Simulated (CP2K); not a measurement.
# C8H6 (phenylacetylene) at 3 levels

Aim: a comparison of 3 runs (DFTB2-UFF, GFN2-xTB, PDG) of C8H6 (phenylacetylene). 

Program for the calculation: CP2K 2026.2.

3 further runs of the same task are left out: 2 that didn't finish, 1 set aside as unsound or not needed.

**Experimental background.**

The vibrationless origin of the S₁←S₀ transition lies at 35875.7 cm⁻¹ in phenylacetylene and at 35888.6 cm⁻¹ in the isotopologue with deuterium on the acetylenic carbon, both quoted from earlier work [2]. These are 0–0 energies, not vertical excitation energies.

IR-UV ion-dip spectroscopy of a cold molecular beam seeded in argon places the out-of-plane acetylenic CH wag, ν21, at 609.4 cm⁻¹ and the out-of-plane aromatic CH wag, ν19, at 753.1 cm⁻¹ [2]. In an argon matrix at 9 K, FTIR spectra show the corresponding bands at 610 and 756 cm⁻¹ [3]. Further fundamentals from the beam are ν10 at 1021.8, ν32 at 1064.0 and the aromatic CH in-plane bend ν7 at 1481.9 cm⁻¹ [2]. The C≡C stretch, ν5, is a weak band at 2119.0 cm⁻¹, 18 cm⁻¹ wide, and the ring breathing mode ν12, at 764.8 cm⁻¹, is a weak, broad component beside the stronger ν19 band [2].

Two further beam bands of the undeuterated molecule are not fundamentals: the combination ν13+ν36 at 620.6 cm⁻¹ and the overtone 2ν21 at 1217.6 cm⁻¹ [2].

The acetylenic CH stretch appears in the argon matrix as two intense multiplets centred near 3323 and 3339 cm⁻¹, explained by Fermi resonance with a combination of one quantum of C≡C stretch and two of the out-of-plane CH bend [3]. Neither centre is therefore the unperturbed stretch, and a harmonic frequency cannot be matched to either. In C₆D₅CCD the resonance is suppressed; the CD stretch in a xenon matrix is still split, probably by different matrix sites, with its highest component at 2601.5 cm⁻¹ [3].

For the acetylenic-D isotopologue in the beam, the in-plane CD wag ν35 lies at 480.6 cm⁻¹ and the weak ν13 band at 454.3 cm⁻¹ [2]. A broad feature at 1440.8 cm⁻¹ comes mainly from the aromatic CH in-plane bend ν28, and weak combinations, ν14+ν18 and ν17+ν18, lie at 1879.3 and 1896.8 cm⁻¹ [2].

The positron binding energy is 230 ± 5 meV, from the annihilation spectrum of the gas with the phenyl CH modes defining the resonant peak [1].

Some assignments are less secure. In the deuterated species, the band at 475.7 cm⁻¹ is tentatively the out-of-plane CD wag ν22, and that at 527.2 cm⁻¹ probably the out-of-plane C≡C bend ν21 [2]. The argon-matrix bands at 689 and 647 cm⁻¹ are assigned to the acetylenic CH in-plane bend and a phenyl CH out-of-plane bend, respectively [3]; the reverse order would be usual for a monosubstituted benzene.

Spectra of benzene-discharge products show the CH deformation overtone at 1210 cm⁻¹ in several mass channels, including m/z 102, with the fundamental quoted from earlier work as around 616 cm⁻¹ [4]. As these positions are shared by several ethynyl-bearing products, the beam values of 1217.6 and 609.4 cm⁻¹ are preferable for phenylacetylene itself.

Sources

[1] "Positron annihilation and binding in aromatic and other ring molecules" (2023, arXiv:2312.02779)
[2] "The Infrared Absorption Spectrum of Phenylacetylene and its Deuterated Isotopologue in the Mid- to Far-IR" (2024, arXiv:2401.13634)
[3] "An aromatic noble-gas hydride: C6H5CCXeH" (2017, doi:10.1038/s41598-017-02869-9)
[4] "Polycyclic aromatic hydrocarbon growth in a benzene discharge explored by IR-UV action spectroscopy" (2022, doi:10.1039/d2cp01631a)

The runs below aren't set against these values.

### Step 1. Starting point

The species is C8H6 (14 atoms), meant as a singlet with charge 0. SMILES: `C#Cc1ccccc1`. Geometry: relaxed at GFN2-xTB.

Bond lengths: C1–C2 1.200 Å, C2–C3 1.416 Å, C3–C4 1.395 Å, C4–C5 1.382 Å, C5–C6 1.386 Å, C6–C7 1.386 Å, C3–C8 1.395 Å, C7–C8 1.382 Å, C1–H9 1.049 Å, C4–H10 1.080 Å, C5–H11 1.081 Å, C6–H12 1.080 Å, C7–H13 1.080 Å, C8–H14 1.080 Å. Some angles: C1–C2–C3 179.3°, C2–C3–C4 120.3°, C2–C3–C8 120.1°, C4–C3–C8 119.7°, C3–C4–C5 119.9°, C4–C5–C6 120.3°, C5–C6–C7 120.0°, C6–C7–C8 120.2°, C3–C8–C7 120.0°, C2–C1–H9 179.8°.

### Step 2. A single-point energy at DFTB2-UFF (run 1)

Contents of gas.inp:

```
&GLOBAL
    PROJECT gas
    RUN_TYPE ENERGY
    PRINT_LEVEL MEDIUM
&END GLOBAL

&FORCE_EVAL
    METHOD QUICKSTEP
    &DFT
        &QS
            METHOD DFTB
            EPS_DEFAULT 1.0E-10
            &DFTB
                SELF_CONSISTENT T
                DISPERSION T
                &PARAMETER
                    PARAM_FILE_PATH DFTB/scc
                    PARAM_FILE_NAME scc_parameter
                    UFF_FORCE_FIELD uff_table
                &END PARAMETER
            &END DFTB
        &END QS
        &POISSON
            PERIODIC NONE
            POISSON_SOLVER ANALYTIC
        &END POISSON
        &SCF
            SCF_GUESS ATOMIC
            EPS_SCF 1.0E-06
            MAX_SCF 40
            &OT
                MINIMIZER DIIS
                PRECONDITIONER FULL_SINGLE_INVERSE
            &END OT
            &OUTER_SCF
                EPS_SCF 1.0E-06
                MAX_SCF 10
            &END OUTER_SCF
        &END SCF
        &PRINT
            &MOMENTS
                PERIODIC F
                REFERENCE COM
                MAX_MOMENT 1
            &END MOMENTS
            &MO_CUBES
                NLUMO 5
                NHOMO -1
                WRITE_CUBE F
            &END MO_CUBES
            &HIRSHFELD OFF
            &END HIRSHFELD
        &END PRINT
    &END DFT
    &SUBSYS
        &CELL
            ABC 15.5 16.2 18.8
            PERIODIC NONE
        &END CELL
        &COORD
            C      1.318520    -0.521340     3.018470
            C      0.840230    -0.322870     1.935430
            C      0.280490    -0.104500     0.652740
            C      0.563680     1.068040    -0.047190
            C      0.018510     1.271070    -1.300350
            C     -0.809950     0.314510    -1.865010
            C     -1.095680    -0.850790    -1.171280
            C     -0.555450    -1.063930     0.082350
            H      1.736710    -0.690490     3.965340
            H      1.210310     1.809690     0.399150
            H      0.240320     2.179930    -1.841010
            H     -1.232950     0.477090    -2.845460
            H     -1.742040    -1.596000    -1.611730
            H     -0.772690    -1.970410     0.628540
        &END COORD
        &TOPOLOGY
            &CENTER_COORDINATES
            &END CENTER_COORDINATES
        &END TOPOLOGY
    &END SUBSYS
&END FORCE_EVAL
```

Launch:

```
$ OMP_NUM_THREADS=1 cp2k.psmp -i gas.inp > gas.out 2>&1
```

The log of the run:

```text
CP2K| version string:                                       CP2K version 2026.2
[...]
 GLOBAL| Method name                                                        CP2K
[...]
 GLOBAL| Run type                                                         ENERGY
[...]
                             - Atoms:                                         14
[...]
                             - Spherical basis functions:                     38
[...]
 Number of electrons:                                                         38
[...]
     1 OT DIIS     0.80E-01    0.0     0.17777092       -11.9643810091 -1.20E+01
[...]
     5 OT DIIS     0.80E-01    0.0     0.00000059       -15.8782388281 -2.51E-10
  *** SCF run converged in     5 steps ***
[...]
 TB_DIPOLE| Moment [Debye]         -0.19680853       0.07286962      -0.45855064
 TB_DIPOLE| Derivative [a.u.]       0.00000000       0.00000000       0.00000000
 *** WARNING in qs_scf_post_tb.F:608 :: Printing of MO cube files not ***
 *** implemented for TB methods.                                      ***
 ENERGY| Total FORCE_EVAL ( QS ) energy [hartree]            -15.878238828140953
[...]
```

Wall time 0.93 s (1 thread of Arm Neoverse N1, shared host); peak memory 0.14 GiB.

### Step 3. Energy and forces at GFN2-xTB (run 2)

Contents of run.inp:

```
&GLOBAL
   PROJECT_NAME run
   RUN_TYPE ENERGY_FORCE
   PRINT_LEVEL MEDIUM
&END GLOBAL
&FORCE_EVAL
   METHOD QUICKSTEP
   &DFT
      &QS
         METHOD XTB
         EPS_DEFAULT 1.0E-14
         &XTB
            GFN_TYPE TBLITE
            &TBLITE
               METHOD GFN2
            &END TBLITE
            CHECK_ATOMIC_CHARGES F
         &END XTB
      &END QS
      &POISSON
         PERIODIC NONE
         POISSON_SOLVER ANALYTIC
      &END POISSON
      &SCF
         SCF_GUESS ATOMIC
         EPS_SCF 1.0E-06
         MAX_SCF 150
         ADDED_MOS 4
         EPS_DIIS 0.01
         &DIAGONALIZATION
            ALGORITHM STANDARD
         &END DIAGONALIZATION
         &MIXING
            METHOD DIRECT_P_MIXING
            ALPHA 0.4
         &END MIXING
      &END SCF
      &PRINT
         &MOMENTS
            PERIODIC F
            REFERENCE COM
            MAX_MOMENT 1
         &END MOMENTS
         &MO ON
            ENERGIES T
            OCCUPATION_NUMBERS T
            NDIGITS 6
            &EACH
               QS_SCF 0
            &END EACH
            ADD_LAST NUMERIC
         &END MO
         &HIRSHFELD OFF
         &END HIRSHFELD
      &END PRINT
   &END DFT
   &SUBSYS
      &CELL
         ABC 11.5 12.2 14.8
         PERIODIC NONE
      &END CELL
      &COORD
         C      1.318520    -0.521340     3.018470
         C      0.840230    -0.322870     1.935430
         C      0.280490    -0.104500     0.652740
         C      0.563680     1.068040    -0.047190
         C      0.018510     1.271070    -1.300350
         C     -0.809950     0.314510    -1.865010
         C     -1.095680    -0.850790    -1.171280
         C     -0.555450    -1.063930     0.082350
         H      1.736710    -0.690490     3.965340
         H      1.210310     1.809690     0.399150
         H      0.240320     2.179930    -1.841010
         H     -1.232950     0.477090    -2.845460
         H     -1.742040    -1.596000    -1.611730
         H     -0.772690    -1.970410     0.628540
      &END COORD
      &TOPOLOGY
         &CENTER_COORDINATES
         &END CENTER_COORDINATES
      &END TOPOLOGY
   &END SUBSYS
   &PRINT
      &FORCES ON
      &END FORCES
   &END PRINT
&END FORCE_EVAL
```

Launch:

```
$ OMP_NUM_THREADS=1 cp2k.psmp run.inp > run.out
```

The log of the run:

```text
CP2K| version string:                                       CP2K version 2026.2
[...]
 GLOBAL| Method name                                                        CP2K
[...]
 GLOBAL| Run type                                                   ENERGY_FORCE
[...]
                             - Atoms:                                         14
[...]
                             - Spherical basis functions:                     38
[...]
 Number of electrons:                                                         38
[...]
  *** SCF run converged in    13 steps ***
[...]
  Fermi energy:                                                -0.27432940236735
[...]
 TB_DIPOLE| Moment [Debye]         -0.10405442       0.03920254      -0.24211909
 TB_DIPOLE| Derivative [a.u.]       0.00000000       0.00000000       0.00000000
[...]
 ENERGY| Total FORCE_EVAL ( QS ) energy [hartree]            -20.097841386020310
 FORCES| Atomic forces [hartree/bohr]
 FORCES|   Atom     x               y               z               |f|
 FORCES|      1 -8.13390982E-05  1.33465789E-04 -1.72015349E-04   2.32418687E-04
 FORCES|      2  6.88842912E-05 -2.50118842E-04 -2.03266869E-04   3.29578368E-04
 FORCES|      3  7.34395991E-05  1.67610998E-04  3.31436717E-04   3.78598889E-04
 FORCES|      4  1.51850496E-05 -1.16608694E-04  1.18592080E-04   1.67009744E-04
 FORCES|      5  3.56358820E-05  2.14243728E-04 -1.05088241E-04   2.41275422E-04
 FORCES|      6 -8.80760118E-05 -7.91048686E-05 -1.37168180E-05   1.19176823E-04
 FORCES|      7  8.70442600E-05  1.83515437E-04 -1.23843679E-04   2.37890470E-04
 FORCES|      8 -4.87635587E-05 -1.66829368E-04 -9.75550152E-05   1.99316090E-04
 FORCES|      9  1.76304543E-05  5.58991610E-05  2.08888089E-04   2.16955716E-04
 FORCES|     10  7.69875268E-06 -2.25033342E-05 -5.24209347E-05   5.75640967E-05
 FORCES|     11 -1.00978430E-05 -3.50388327E-05  2.17050306E-05   4.24357701E-05
 FORCES|     12 -1.98918102E-05  9.27055981E-06  1.66775904E-05   2.75639151E-05
 FORCES|     13 -3.68054185E-05 -6.64383558E-05  5.06839319E-05   9.13102125E-05
[...]
```

Wall time 0.45 s (1 thread of Arm Neoverse N1, shared host); peak memory 0.14 GiB.

### Step 4. Energy and gradient at PDG (run 3)

Contents of calc.inp:

```
&GLOBAL
    PROJECT calc
    RUN_TYPE ENERGY_FORCE
    PRINT_LEVEL MEDIUM
&END

&FORCE_EVAL
    METHOD QUICKSTEP
    &DFT
        &QS
            METHOD PDG
            EPS_DEFAULT 1.0E-10
            &SE
                &COULOMB
                    CUTOFF [angstrom] 50
                    RC_RANGE [angstrom] 0
                &END
                &EXCHANGE
                    CUTOFF [angstrom] 50
                    RC_RANGE [angstrom] 0
                &END
            &END
        &END
        &POISSON
            PERIODIC NONE
            POISSON_SOLVER ANALYTIC
        &END
        &SCF
            SCF_GUESS ATOMIC
            EPS_SCF 1.0E-06
            MAX_SCF 100
            ADDED_MOS 8
            &DIAGONALIZATION
                ALGORITHM STANDARD
            &END
            &MIXING
                METHOD DIRECT_P_MIXING
                ALPHA 0.4
            &END
        &END
        &PRINT
            &MOMENTS
                PERIODIC F
                REFERENCE COM
                MAX_MOMENT 1
            &END
            &MO ON
                ENERGIES T
                OCCUPATION_NUMBERS T
                NDIGITS 6
                &EACH
                    QS_SCF 0
                &END
                ADD_LAST NUMERIC
            &END
            &HIRSHFELD OFF
            &END
        &END
    &END
    &SUBSYS
        &CELL
            ABC 19.5 20.2 22.8
            PERIODIC NONE
        &END
        &COORD
            UNIT bohr
            C      2.4916417    -0.9851898     5.7040816
            C      1.5878046    -0.6101359     3.6574326
            C      0.5300493    -0.1974764     1.2334998
            C      1.0652008     2.0183031    -0.0891762
            C      0.0349788     2.4019742    -2.4573054
            C     -1.5305837     0.5943378    -3.5243581
            C     -2.0705351    -1.6077601    -2.2133984
            C     -1.0496484    -2.0105363     0.1556189
            H      3.2819063    -1.3048370     7.4934066
            H      2.2871544     3.4198185     0.7542842
            H      0.4541390     4.1194707    -3.4790047
            H     -2.3299378     0.9015694    -5.3771401
            H     -3.2919785    -3.0160029    -3.0457283
            H     -1.4601725    -3.7235353     1.1877685
        &END
        &TOPOLOGY
            &CENTER_COORDINATES
            &END
        &END
    &END
    &PRINT
        &FORCES ON
        &END
    &END
&END
```

Launch:

```
$ OMP_NUM_THREADS=1 cp2k.psmp -i calc.inp > calc.out 2>&1
```

The log of the run:

```text
CP2K| version string:                                       CP2K version 2026.2
[...]
 GLOBAL| Method name                                                        CP2K
[...]
 GLOBAL| Run type                                                   ENERGY_FORCE
[...]
                             - Atoms:                                         14
[...]
                             - Spherical basis functions:                     38
[...]
 Number of electrons:                                                         38
[...]
     1 P_Mix/Diag. 0.40E+00    0.0     0.92655169       -26.7000143242 -2.67E+01
[...]
    16 DIIS/Diag.  0.39E-07    0.0     0.00000004       -38.7950097015 -3.60E-12
  *** SCF run converged in    16 steps ***
  Core-core repulsion energy [eV]:                           3442.68915984190289
  Core Hamiltonian energy [eV]:                             -1593.45242902405107
  Two-electron integral energy [eV]:                        -5809.80526304632531
  Electronic energy [eV]:                                   -4498.35506054721372
  Total energy [eV]:                                        -1055.66590070531129
  Atomic reference energy [eV]:                              1058.98939977114037
  Heat of formation [kcal/mol]:                                76.64171524913208
[...]
 ENERGY| Total FORCE_EVAL ( QS ) energy [hartree]            -38.795009701462206
 FORCES| Atomic forces [hartree/bohr]
 FORCES|   Atom     x               y               z               |f|
 FORCES|      1 -1.33850545E-02  6.00979333E-03 -3.00759079E-02   3.34639737E-02
 FORCES|      2  7.11722761E-03 -3.52665193E-03  1.54427293E-02   1.73657735E-02
 FORCES|      3  3.36687665E-04  2.28112129E-04  9.70901567E-04   1.05263649E-03
 FORCES|      4  1.75949501E-03 -4.78583158E-03  8.29349790E-03   9.73561061E-03
 FORCES|      5 -1.67958780E-03 -1.81790524E-03 -1.21820894E-03   2.75859161E-03
 FORCES|      6  7.79440370E-04 -4.83000852E-04  2.10873639E-03   2.29947521E-03
 FORCES|      7  7.57444259E-04  2.70429982E-03 -1.50439614E-03   3.18593268E-03
 FORCES|      8  5.12113540E-03  1.76409625E-03  7.63170491E-03   9.35847120E-03
 FORCES|      9  5.48353843E-03 -2.29820816E-03  1.25097573E-02   1.38508116E-02
 FORCES|     10  9.16302878E-03  1.08294599E-02  5.95593779E-03   1.53854312E-02
 FORCES|     11  3.15750432E-03  1.27951783E-02 -7.53309298E-03   1.51800497E-02
 FORCES|     12 -6.02808280E-03  2.31657641E-03 -1.39271040E-02   1.53514995E-02
 FORCES|     13 -9.15491759E-03 -1.06190053E-02 -6.10153567E-03   1.52906680E-02
[...]
```

Run time: 0.44 s. Hardware: 1 thread of Arm Neoverse N1, shared host; peak memory 0.14 GiB.

### Step 5. Overview of the runs

| run | level | task | iteration cap | energy (Eh) | dipole moment (D) | wall time |
| --- | --- | --- | --- | --- | --- | --- |
| 1 | DFTB2-UFF | energy | 40 | -15.878239 | 0.50 | 0.93 s |
| 2 | GFN2-xTB | gradient | 150 | -20.097841 | 0.27 | 0.45 s |
| 3 | PDG | gradient | 100 | -38.795010 | 0.31 | 0.44 s |

### Step 6. Summary of results

```
                                                      quantity          value
                                           run 3: total energy   -38.79501 Eh
run 3: dipole moment (of the density that the program reports)         0.31 D
                    run 3: HOMO energy (Hartree–Fock orbitals)       -9.46 eV
                    run 3: LUMO energy (Hartree–Fock orbitals)       -0.14 eV
                  run 3: HOMO–LUMO gap (Hartree–Fock orbitals)        9.33 eV
              run 3: heat of formation at this unrelaxed shape  76.6 kcal/mol
                               run 3: largest force on an atom     1.721 eV/Å
```

**Reading.** The dipole moment (its size) runs from 0.27 D (GFN2-xTB) to 0.50 D (DFTB2-UFF). Some of these are taken from atomic charges alone. Force-field and semi-empirical energies have zeros of their own, so their totals don't compare. All runs together took 1.8 s, the longest 0.93 s.
